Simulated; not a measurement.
# LiTi24O48 defect cell: relaxing the atoms, part 2 of 2

The task, for LiTi24O48 defect cell: 2 runs in a chain (relaxing the atoms).

DFT PBEsol, scalar-relativistic, plane waves, PAW.

## 3. Relaxing the atoms

Against the reference cell of the series, Li added.

The input, input.yaml:

```yaml
crystal:
  lattice:
    - [9.1844, 0.0, 0.0]
    - [0.0, 9.1844, 0.0]
    - [0.0, 0.0, 8.8722]
  atoms:
    - { symbol: Ti, position: [0.0, 0.0, 0.0] }
    - { symbol: Ti, position: [0.0, 0.0, 0.3333333333] }
    - { symbol: Ti, position: [0.0, 0.0, 0.6666666667] }
    - { symbol: Ti, position: [0.0, 0.5, 0.0] }
    - { symbol: Ti, position: [0.0, 0.5, 0.3333333333] }
    - { symbol: Ti, position: [0.0, 0.5, 0.6666666667] }
    - { symbol: Ti, position: [0.5, 0.0, 0.0] }
    - { symbol: Ti, position: [0.5, 0.0, 0.3333333333] }
    - { symbol: Ti, position: [0.5, 0.0, 0.6666666667] }
    - { symbol: Ti, position: [0.5, 0.5, 0.0] }
    - { symbol: Ti, position: [0.5, 0.5, 0.3333333333] }
    - { symbol: Ti, position: [0.5, 0.5, 0.6666666667] }
    - { symbol: Ti, position: [0.25, 0.25, 0.1666666667] }
    - { symbol: Ti, position: [0.25, 0.25, 0.5] }
    - { symbol: Ti, position: [0.25, 0.25, 0.8333333333] }
    - { symbol: Ti, position: [0.25, 0.75, 0.1666666667] }
    - { symbol: Ti, position: [0.25, 0.75, 0.5] }
    - { symbol: Ti, position: [0.25, 0.75, 0.8333333333] }
    - { symbol: Ti, position: [0.75, 0.25, 0.1666666667] }
    - { symbol: Ti, position: [0.75, 0.25, 0.5] }
    - { symbol: Ti, position: [0.75, 0.25, 0.8333333333] }
    - { symbol: Ti, position: [0.75, 0.75, 0.1666666667] }
    - { symbol: Ti, position: [0.75, 0.75, 0.5] }
    - { symbol: Ti, position: [0.75, 0.75, 0.8333333333] }
    - { symbol: O, position: [0.15248, 0.15248, 0.0] }
    - { symbol: O, position: [0.15248, 0.15248, 0.3333333333] }
    - { symbol: O, position: [0.15248, 0.15248, 0.6666666667] }
    - { symbol: O, position: [0.15248, 0.65248, 0.0] }
    - { symbol: O, position: [0.15248, 0.65248, 0.3333333333] }
    - { symbol: O, position: [0.15248, 0.65248, 0.6666666667] }
    - { symbol: O, position: [0.65248, 0.15248, 0.0] }
    - { symbol: O, position: [0.65248, 0.15248, 0.3333333333] }
    - { symbol: O, position: [0.65248, 0.15248, 0.6666666667] }
    - { symbol: O, position: [0.65248, 0.65248, 0.0] }
    - { symbol: O, position: [0.65248, 0.65248, 0.3333333333] }
    - { symbol: O, position: [0.65248, 0.65248, 0.6666666667] }
    - { symbol: O, position: [0.09752, 0.40248, 0.1666666667] }
    - { symbol: O, position: [0.09752, 0.40248, 0.5] }
    - { symbol: O, position: [0.09752, 0.40248, 0.8333333333] }
    - { symbol: O, position: [0.09752, 0.90248, 0.1666666667] }
    - { symbol: O, position: [0.09752, 0.90248, 0.5] }
    - { symbol: O, position: [0.09752, 0.90248, 0.8333333333] }
    - { symbol: O, position: [0.59752, 0.40248, 0.1666666667] }
    - { symbol: O, position: [0.59752, 0.40248, 0.5] }
    - { symbol: O, position: [0.59752, 0.40248, 0.8333333333] }
    - { symbol: O, position: [0.59752, 0.90248, 0.1666666667] }
    - { symbol: O, position: [0.59752, 0.90248, 0.5] }
    - { symbol: O, position: [0.59752, 0.90248, 0.8333333333] }
    - { symbol: O, position: [0.34752, 0.34752, 0.0] }
    - { symbol: O, position: [0.34752, 0.34752, 0.3333333333] }
    - { symbol: O, position: [0.34752, 0.34752, 0.6666666667] }
    - { symbol: O, position: [0.34752, 0.84752, 0.0] }
    - { symbol: O, position: [0.34752, 0.84752, 0.3333333333] }
    - { symbol: O, position: [0.34752, 0.84752, 0.6666666667] }
    - { symbol: O, position: [0.84752, 0.34752, 0.0] }
    - { symbol: O, position: [0.84752, 0.34752, 0.3333333333] }
    - { symbol: O, position: [0.84752, 0.34752, 0.6666666667] }
    - { symbol: O, position: [0.84752, 0.84752, 0.0] }
    - { symbol: O, position: [0.84752, 0.84752, 0.3333333333] }
    - { symbol: O, position: [0.84752, 0.84752, 0.6666666667] }
    - { symbol: O, position: [0.40248, 0.09752, 0.1666666667] }
    - { symbol: O, position: [0.40248, 0.09752, 0.5] }
    - { symbol: O, position: [0.40248, 0.09752, 0.8333333333] }
    - { symbol: O, position: [0.40248, 0.59752, 0.1666666667] }
    - { symbol: O, position: [0.40248, 0.59752, 0.5] }
    - { symbol: O, position: [0.40248, 0.59752, 0.8333333333] }
    - { symbol: O, position: [0.90248, 0.09752, 0.1666666667] }
    - { symbol: O, position: [0.90248, 0.09752, 0.5] }
    - { symbol: O, position: [0.90248, 0.09752, 0.8333333333] }
    - { symbol: O, position: [0.90248, 0.59752, 0.1666666667] }
    - { symbol: O, position: [0.90248, 0.59752, 0.5] }
    - { symbol: O, position: [0.90248, 0.59752, 0.8333333333] }
    - { symbol: Li, position: [0.25, 0.0, 0.0833333333] }
total_charge: 1
scf:
  occupations: { method: gaussian, width: 0.02 }
output:
  forces: true
  stress: false
  eigenvalues: true
hamiltonian:
  xc: pbesol
kpoints:
  mp_grid: { grid: [1, 1, 1] }
relax:
  f_tol: 0.02
  adjacent_minimum: "off"
  escape_saddle: false
```

The run is started by

```bash
> dft run input.yaml --threads 4 --pin off --max-ram 12288MiB --backend cpu --events-out ev --progress --plain --runs-dir out
```

The log of the run:

```text
Warning: RAYON_NUM_THREADS=4 ignored (pool sized by the plan → 4); use --threads N
[... 8 set-up lines as earlier in the session ...]
Crystal: 73 atoms, lattice volume = 748.398 Å³
Basis set: ecut = 420 eV, 14665 PW (Γ), exchange–correlation on 128×128×120 points (8 copies of the dense FFT grid, shifted against one another)
Bands: 362, of which v1, the nominal top of the filled ones, is band 289 counted from 1 (288 counted from 0)
[... 1 set-up line as earlier in the session ...]
Space group: P-4 (ITA 81), of the structure as read, at distance tolerance 9.1e-5 Å
k-points: 1
[... 12 set-up lines as earlier in the session ...]
SCF iter   1: F=—  HF=-86609.068174 eV  |F-HF|=—  |Δ(HF+E_count)|=         —  Δρ=1.64e-2  dr2=1.75e0  ethr=1.77e-3  ⟨swp⟩=5.0  Hψ=1325  notcnv=0  defer=16
preconditioner: auto → Resta (q_TF=auto, 2.613 Å⁻¹)  ε∞=9.2  [insulator: Δε(μ)=1.620 eV  Ē_g=9.313 eV  σ=0.020 eV  W_gap=1.00  n_scr=234 (ndim 8)  ℏωp=26.6 eV  f_vac=0.017  D(μ)=0.00/eV (n_scr^D=0)  ε∞_Penn≈9.2]
SCF iter   2: F=—  HF=-86608.793889 eV  |F-HF|=—  |Δ(HF+E_count)|=   2.74e-1  Δρ=7.73e-3  dr2=3.95e-1  ethr=3.03e-4  ⟨swp⟩=2.0  Hψ=567  notcnv=0  defer=69
SCF iter   3: F=—  HF=-86608.728097 eV  |F-HF|=—  |Δ(HF+E_count)|=   6.58e-2  Δρ=2.21e-3  dr2=2.60e-2  ethr=6.83e-5  ⟨swp⟩=3.0  Hψ=442  notcnv=0  defer=69
SCF iter   4: F=—  HF=-86608.726211 eV  |F-HF|=—  |Δ(HF+E_count)|=   1.89e-3  Δρ=5.18e-4  dr2=1.42e-3  ethr=4.49e-6  ⟨swp⟩=3.0  Hψ=587  notcnv=0  defer=69
SCF iter   5: F=—  HF=-86608.725937 eV  |F-HF|=—  |Δ(HF+E_count)|=   2.74e-4  Δρ=3.27e-4  dr2=7.09e-4  ethr=2.46e-7  ⟨swp⟩=2.0  Hψ=554  notcnv=0  defer=69
SCF iter   6: F=—  HF=-86608.725817 eV  |F-HF|=—  |Δ(HF+E_count)|=   1.20e-4  Δρ=6.07e-5  dr2=2.60e-5  ethr=1.23e-7  ⟨swp⟩=2.0  Hψ=485  notcnv=0  defer=69
SCF iter   7: F=—  HF=-86608.725831 eV  |F-HF|=—  |Δ(HF+E_count)|=   1.34e-5  Δρ=4.35e-5  dr2=1.42e-5  ethr=1.73e-9  ⟨swp⟩=10.0  Hψ=1591  notcnv=0
SCF iter   8: F=-86608.725828 eV  HF=-86608.725829 eV  |F-HF|=1.59e-6  |Δ(HF+E_count)|=   1.27e-6  Δρ=1.75e-5  dr2=2.25e-6  ethr=1.73e-9  ⟨swp⟩=5.0  Hψ=1153  notcnv=0
SCF 1 converged in 8 iterations: F = -86608.725828 eV  dr2 = 2.25e-6
relax step   1: F+E_penalty+E_count = -86608.72582776 eV  Δ(F+E_penalty+E_count) = +0.000e0 eV  max|allowed force component| = 2.722e0 eV/Å  Δτ_max = 0.0000 Å  (8 SCF iters, dr2 threshold 1.00e-5 eV, accepted)
[... 11 lines left out ...]
relax step   2: F+E_penalty+E_count = -86609.34943385 eV  Δ(F+E_penalty+E_count) = -6.236e-1 eV  max|allowed force component| = 1.267e0 eV/Å  Δτ_max = 0.0676 Å  (6 SCF iters, dr2 threshold 1.00e-4 eV, accepted)
[... 29 lines left out ...]
relax step   5: F+E_penalty+E_count = -86609.59025667 eV  Δ(F+E_penalty+E_count) = -3.738e-2 eV  max|allowed force component| = 3.943e-1 eV/Å  Δτ_max = 0.0482 Å  (7 SCF iters, dr2 threshold 1.22e-5 eV, accepted)
[... 49 lines left out ...]
relax step  10: F+E_penalty+E_count = -86609.90572743 eV  Δ(F+E_penalty+E_count) = -5.551e-3 eV  max|allowed force component| = 6.213e-2 eV/Å  Δτ_max = 0.0279 Å  (8 SCF iters, dr2 threshold 5.21e-7 eV, accepted)
[... 48 lines left out ...]
relax step  15: F+E_penalty+E_count = -86609.93188503 eV  Δ(F+E_penalty+E_count) = -2.117e-3 eV  max|allowed force component| = 2.066e-2 eV/Å  Δτ_max = 0.0135 Å  (6 SCF iters, dr2 threshold 1.39e-6 eV, accepted)
[... 24 lines left out ...]
relax step  18: F+E_penalty+E_count = -86609.93223442 eV  Δ(F+E_penalty+E_count) = -1.384e-7 eV  max|allowed force component| = 1.021e-2 eV/Å  Δτ_max = 0.0000 Å  (3 SCF iters, accepted)
SCF converged after 3 iterations
Free energy (F): -86609.932234 eV
Harris-Foulkes:  -86609.932234 eV  (|F-HF|=1.63e-9)
Internal energy: -86609.932234 eV  (E = F + TS)
E sigma→0 (E₀):  -86609.932234 eV
Fermi energy:    10.122642 eV
--- Per-component energies (eV) ---
  E_band       = -4727.525585
  E_kinetic    = 14948.479223
  E_local      = -36919.074045  (includes V_loc(G=0)·N_el)
  E_nonlocal   = 2370.543655
  E_hartree    = 14013.944000
  E_xc         = -5848.478828
  E_vxc        = -7444.846145  (∫ρ·V_xc dr)
  E_paw        = -31805.270012  (= ΣΔE_a)
  E_vpaw       = -5710.634141  (= ΣTr[D̂ρ^β])
  E_aug_tail   = 0.118803  (compensation charges beyond the density's cutoff)
  E_ewald      = -43375.234073
  E_core_change = 5.039043  (= ΣΔE_core)
  E_smearing   = -0.000000  (= −TS)
  E_closure    = 0.000000  (closes the sum)
  E_deformation_potential = 19.129149  (in the stress; not in F)
  Σ components = -86609.932234   (vs F -86609.932234, Δ=0.00e0)
--- Forces (eV/Å), atoms counted from 1 ---
  atom   1  Ti     0.00001246     0.00007375     0.00360636
  atom   2  Ti    -0.00066600    -0.00148400    -0.01020553
  atom   3  Ti    -0.00092400     0.00164342     0.00581724
  atom   4  Ti     0.00155863     0.00014669     0.00533881
  atom   5  Ti    -0.00065225     0.00188373    -0.00744090
  atom   6  Ti    -0.00236747    -0.00109441     0.00072754
  atom   7  Ti    -0.00001246    -0.00007375     0.00360636
  atom   8  Ti     0.00066600     0.00148400    -0.01020553
  atom   9  Ti     0.00092400    -0.00164342     0.00581724
  atom  10  Ti    -0.00155863    -0.00014669     0.00533881
  atom  11  Ti     0.00065225    -0.00188373    -0.00744090
  atom  12  Ti     0.00236747     0.00109441     0.00072754
  atom  13  Ti     0.00007375    -0.00001246    -0.00360636
  atom  14  Ti     0.00164342     0.00092400    -0.00581724
  atom  15  Ti    -0.00148400     0.00066600     0.01020553
  atom  16  Ti    -0.00007375     0.00001246    -0.00360636
  atom  17  Ti    -0.00164342    -0.00092400    -0.00581724
  atom  18  Ti     0.00148400    -0.00066600     0.01020553
  atom  19  Ti     0.00014669    -0.00155863    -0.00533881
  atom  20  Ti    -0.00109441     0.00236747    -0.00072754
  atom  21  Ti     0.00188373     0.00065225     0.00744090
  atom  22  Ti    -0.00014669     0.00155863    -0.00533881
  atom  23  Ti     0.00109441    -0.00236747    -0.00072754
  atom  24  Ti    -0.00188373    -0.00065225     0.00744090
  atom  25  O     -0.00212867     0.00028890     0.00103759
  atom  26  O      0.00012681    -0.00014257     0.00363473
  atom  27  O     -0.00122604    -0.00162376    -0.00447515
  atom  28  O      0.00008925    -0.00093785     0.00005841
  atom  29  O     -0.00133606     0.00060133     0.00342297
  atom  30  O     -0.00037902     0.00102513    -0.00168525
  atom  31  O     -0.00106227    -0.00083893     0.00104435
  atom  32  O      0.00130158     0.00041017     0.00242405
  atom  33  O      0.00114543    -0.00036581    -0.00043641
  atom  34  O      0.00145769     0.00142496    -0.00095522
  atom  35  O     -0.00095943    -0.00005447     0.00410425
  atom  36  O      0.00016617    -0.00032194    -0.00321965
  atom  37  O      0.00083893    -0.00106227    -0.00104435
  atom  38  O      0.00036581     0.00114543     0.00043641
  atom  39  O     -0.00041017     0.00130158    -0.00242405
  atom  40  O     -0.00028890    -0.00212867    -0.00103759
  atom  41  O      0.00162376    -0.00122604     0.00447515
  atom  42  O      0.00014257     0.00012681    -0.00363473
  atom  43  O     -0.00142496     0.00145769     0.00095522
  atom  44  O      0.00032194     0.00016617     0.00321965
  atom  45  O      0.00005447    -0.00095943    -0.00410425
  atom  46  O      0.00093785     0.00008925    -0.00005841
  atom  47  O     -0.00102513    -0.00037902     0.00168525
  atom  48  O     -0.00060133    -0.00133606    -0.00342297
  atom  49  O     -0.00008925     0.00093785     0.00005841
  atom  50  O      0.00133606    -0.00060133     0.00342297
  atom  51  O      0.00037902    -0.00102513    -0.00168525
  atom  52  O      0.00212867    -0.00028890     0.00103759
  atom  53  O     -0.00012681     0.00014257     0.00363473
  atom  54  O      0.00122604     0.00162376    -0.00447515
  atom  55  O     -0.00145769    -0.00142496    -0.00095522
  atom  56  O      0.00095943     0.00005447     0.00410425
  atom  57  O     -0.00016617     0.00032194    -0.00321965
  atom  58  O      0.00106227     0.00083893     0.00104435
  atom  59  O     -0.00130158    -0.00041017     0.00242405
  atom  60  O     -0.00114543     0.00036581    -0.00043641
  atom  61  O      0.00028890     0.00212867    -0.00103759
  atom  62  O     -0.00162376     0.00122604     0.00447515
  atom  63  O     -0.00014257    -0.00012681    -0.00363473
  atom  64  O     -0.00083893     0.00106227    -0.00104435
  atom  65  O     -0.00036581    -0.00114543     0.00043641
  atom  66  O      0.00041017    -0.00130158    -0.00242405
  atom  67  O     -0.00093785    -0.00008925    -0.00005841
  atom  68  O      0.00102513     0.00037902     0.00168525
  atom  69  O      0.00060133     0.00133606    -0.00342297
  atom  70  O      0.00142496    -0.00145769     0.00095522
  atom  71  O     -0.00032194    -0.00016617     0.00321965
  atom  72  O     -0.00005447     0.00095943    -0.00410425
  atom  73  Li    -0.00000000     0.00000000     0.00000000
  max |Σ_I F_I| component: 3.47e-18 eV/Å
--- Band table (eV) ---
[... 1 line left out ...]
--- Relaxed structure (18 steps of the walk, 18 accepted, 0 SCFs on fresh bases) ---
  F+E_penalty+E_count = -86609.93223442 eV   max|allowed force component| = 1.021e-2 eV/Å
  atoms:
    - { symbol: Ti, position: [-0.02397224816423284, -0.005318510849614183, -0.003117589960131596] }
    - { symbol: Ti, position: [0.0030083812746998983, -0.015230358301810529, 0.32993640324747925] }
    - { symbol: Ti, position: [0.0031666982292856563, -0.017768600581949887, 0.6686211757108192] }
    - { symbol: Ti, position: [-0.0013668561613141917, 0.510512275957915, -0.002783697165399657] }
    - { symbol: Ti, position: [-0.008683559140651657, 0.513065235378482, 0.33758732130289376] }
    - { symbol: Ti, position: [0.010811892801152212, 0.5145766041620659, 0.6650119994702556] }
    - { symbol: Ti, position: [0.5239722481642327, 0.005318510849614183, -0.003117589960131595] }
    - { symbol: Ti, position: [0.49699161872529996, 0.015230358301810529, 0.32993640324747925] }
    - { symbol: Ti, position: [0.49683330177071433, 0.017768600581949887, 0.6686211757108192] }
    - { symbol: Ti, position: [0.5013668561613145, 0.48948772404208496, -0.0027836971653996574] }
    - { symbol: Ti, position: [0.5086835591406519, 0.48693476462151797, 0.33758732130289376] }
    - { symbol: Ti, position: [0.48918810719884787, 0.48542339583793415, 0.6650119994702556] }
    - { symbol: Ti, position: [0.24468148915038576, 0.2739722481642328, 0.1697842566267983] }
    - { symbol: Ti, position: [0.23223139941805007, 0.24683330177071433, 0.4980454909558476] }
    - { symbol: Ti, position: [0.23476964169818945, 0.2469916187253002, 0.8367302634191874] }
    - { symbol: Ti, position: [0.25531851084961427, 0.7260277518357673, 0.1697842566267983] }
    - { symbol: Ti, position: [0.2677686005819499, 0.7531666982292856, 0.4980454909558476] }
    - { symbol: Ti, position: [0.2652303583018106, 0.7530083812747, 0.8367302634191874] }
    - { symbol: Ti, position: [0.760512275957915, 0.2513668561613142, 0.16945036383206638] }
    - { symbol: Ti, position: [0.7645766041620659, 0.2391881071988477, 0.5016546671964113] }
    - { symbol: Ti, position: [0.763065235378482, 0.2586835591406516, 0.829079345363773] }
    - { symbol: Ti, position: [0.739487724042085, 0.7486331438386855, 0.16945036383206638] }
    - { symbol: Ti, position: [0.7354233958379341, 0.760811892801152, 0.5016546671964113] }
    - { symbol: Ti, position: [0.736934764621518, 0.7413164408593481, 0.829079345363773] }
    - { symbol: O, position: [0.15182572852117052, 0.15562856390024665, 0.0048469023172839475] }
    - { symbol: O, position: [0.15483171492747402, 0.1527521815962462, 0.32796401448981327] }
    - { symbol: O, position: [0.1525460842805352, 0.15011467485005858, 0.6673940138634326] }
    - { symbol: O, position: [0.15238788459192837, 0.6510006722726009, -0.00325753038124973] }
    - { symbol: O, position: [0.15111551708064402, 0.6522282232626899, 0.33774489718576095] }
    - { symbol: O, position: [0.15308728599617608, 0.6550499713114437, 0.667107910016206] }
    - { symbol: O, position: [0.6580830752110003, 0.15202519671856993, -0.0009232458321874127] }
    - { symbol: O, position: [0.6513402396410999, 0.15430923201978786, 0.33331212837735547] }
    - { symbol: O, position: [0.6521384185086342, 0.15420931531406235, 0.6670962296029574] }
    - { symbol: O, position: [0.6508922723423988, 0.6512227810640345, 0.0010839146149540207] }
    - { symbol: O, position: [0.6522414735437814, 0.6512990094543214, 0.3332902815830275] }
    - { symbol: O, position: [0.6522555374279156, 0.6522458060666527, 0.6646929225984264] }
    - { symbol: O, position: [0.09797480328143005, 0.4080830752110003, 0.16758991249885405] }
    - { symbol: O, position: [0.09579068468593761, 0.40213841850863435, 0.4995704370637094] }
    - { symbol: O, position: [0.09569076798021216, 0.4013402396411001, 0.8333545382893115] }
    - { symbol: O, position: [0.09437143609975332, 0.9018257285211709, 0.1618197643493828] }
    - { symbol: O, position: [0.09988532514994145, 0.9025460842805351, 0.4992726528032343] }
    - { symbol: O, position: [0.09724781840375377, 0.904831714927474, 0.8387026521768534] }
    - { symbol: O, position: [0.5987772189359655, 0.400892272342399, 0.16558275205171263] }
    - { symbol: O, position: [0.5977541939333473, 0.4022555374279157, 0.5019737440682405] }
    - { symbol: O, position: [0.5987009905456786, 0.40224147354378126, 0.8333763850836394] }
    - { symbol: O, position: [0.5989993277273991, 0.9023878845919284, 0.16992419704791648] }
    - { symbol: O, position: [0.5949500286885563, 0.9030872859961759, 0.49955875665046096] }
    - { symbol: O, position: [0.5977717767373101, 0.9011155170806436, 0.8289217694809056] }
    - { symbol: O, position: [0.3476121154080717, 0.34899932772739894, -0.0032575303812497304] }
    - { symbol: O, position: [0.348884482919356, 0.34777177673730986, 0.33774489718576095] }
    - { symbol: O, position: [0.3469127140038238, 0.3449500286885564, 0.667107910016206] }
    - { symbol: O, position: [0.34817427147882946, 0.8443714360997535, 0.004846902317283946] }
    - { symbol: O, position: [0.345168285072526, 0.847247818403754, 0.32796401448981327] }
    - { symbol: O, position: [0.3474539157194649, 0.8498853251499415, 0.6673940138634326] }
    - { symbol: O, position: [0.8491077276576012, 0.3487772189359653, 0.0010839146149540207] }
    - { symbol: O, position: [0.8477585264562186, 0.34870099054567844, 0.3332902815830275] }
    - { symbol: O, position: [0.8477444625720844, 0.3477541939333472, 0.6646929225984264] }
    - { symbol: O, position: [0.8419169247889997, 0.8479748032814303, -0.0009232458321874131] }
    - { symbol: O, position: [0.8486597603589001, 0.8456907679802124, 0.33331212837735547] }
    - { symbol: O, position: [0.8478615814913658, 0.8457906846859379, 0.6670962296029574] }
    - { symbol: O, position: [0.4056285639002467, 0.09817427147882944, 0.1618197643493828] }
    - { symbol: O, position: [0.40011467485005864, 0.0974539157194648, 0.4992726528032343] }
    - { symbol: O, position: [0.40275218159624626, 0.095168285072526, 0.8387026521768534] }
    - { symbol: O, position: [0.40202519671857007, 0.5919169247889997, 0.16758991249885405] }
    - { symbol: O, position: [0.4042093153140624, 0.5978615814913658, 0.4995704370637094] }
    - { symbol: O, position: [0.4043092320197878, 0.5986597603589001, 0.8333545382893115] }
    - { symbol: O, position: [0.9010006722726008, 0.09761211540807162, 0.16992419704791648] }
    - { symbol: O, position: [0.9050499713114433, 0.09691271400382385, 0.49955875665046096] }
    - { symbol: O, position: [0.9022282232626901, 0.09888448291935598, 0.8289217694809056] }
    - { symbol: O, position: [0.9012227810640344, 0.5991077276576012, 0.16558275205171263] }
    - { symbol: O, position: [0.9022458060666526, 0.5977444625720844, 0.5019737440682405] }
    - { symbol: O, position: [0.9012990094543216, 0.5977585264562186, 0.8333763850836394] }
    - { symbol: Li, position: [0.25, 9.55099128964191e-20, 0.08333333333333334] }
```

It took 4.2 min on 4 threads of Arm Neoverse N1, shared host; peak memory 1.1 GiB.

Step by step:

```
step  energy from step 1 (eV/cell)  largest force component (eV/Å)
   1                        0.0000                          2.7217
   2                       -0.6236                          1.2667
   3                       -0.8161                          0.2032
   4                       -0.8270                          0.4427
   5                       -0.8644                          0.3943
   6                       -0.9686                          0.1932
   7                       -1.1288                          0.1455
   8                       -1.1501                          0.1416
   9                       -1.1743                          0.0568
  10                       -1.1799                          0.0621
  11                       -1.1897                          0.0819
  12                       -1.1964                          0.0602
  13                       -1.2008                          0.0511
  14                       -1.2039                          0.0439
  15                       -1.2061                          0.0207
  16                       -1.2061                          0.0450
  17                       -1.2064                          0.0102
  18                       -1.2064                          0.0102
```

Step 1 is the start.

## 4. Results

The summary covers parts 1 to 2.

| step | energy above the lowest (eV) | gap on the mesh (eV) | time |
| --- | --- | --- | --- |
| 2 | 0.000 | 2.07 | 3.9 min |
| 3 | 0.020 | 2.04 | 4.2 min |

In words: The values hold for the settings typed; their convergence was not tested in this session.

These are semilocal Kohn-Sham gaps, which aren't the measured quantity. Such gaps usually fall short of the measured ones.
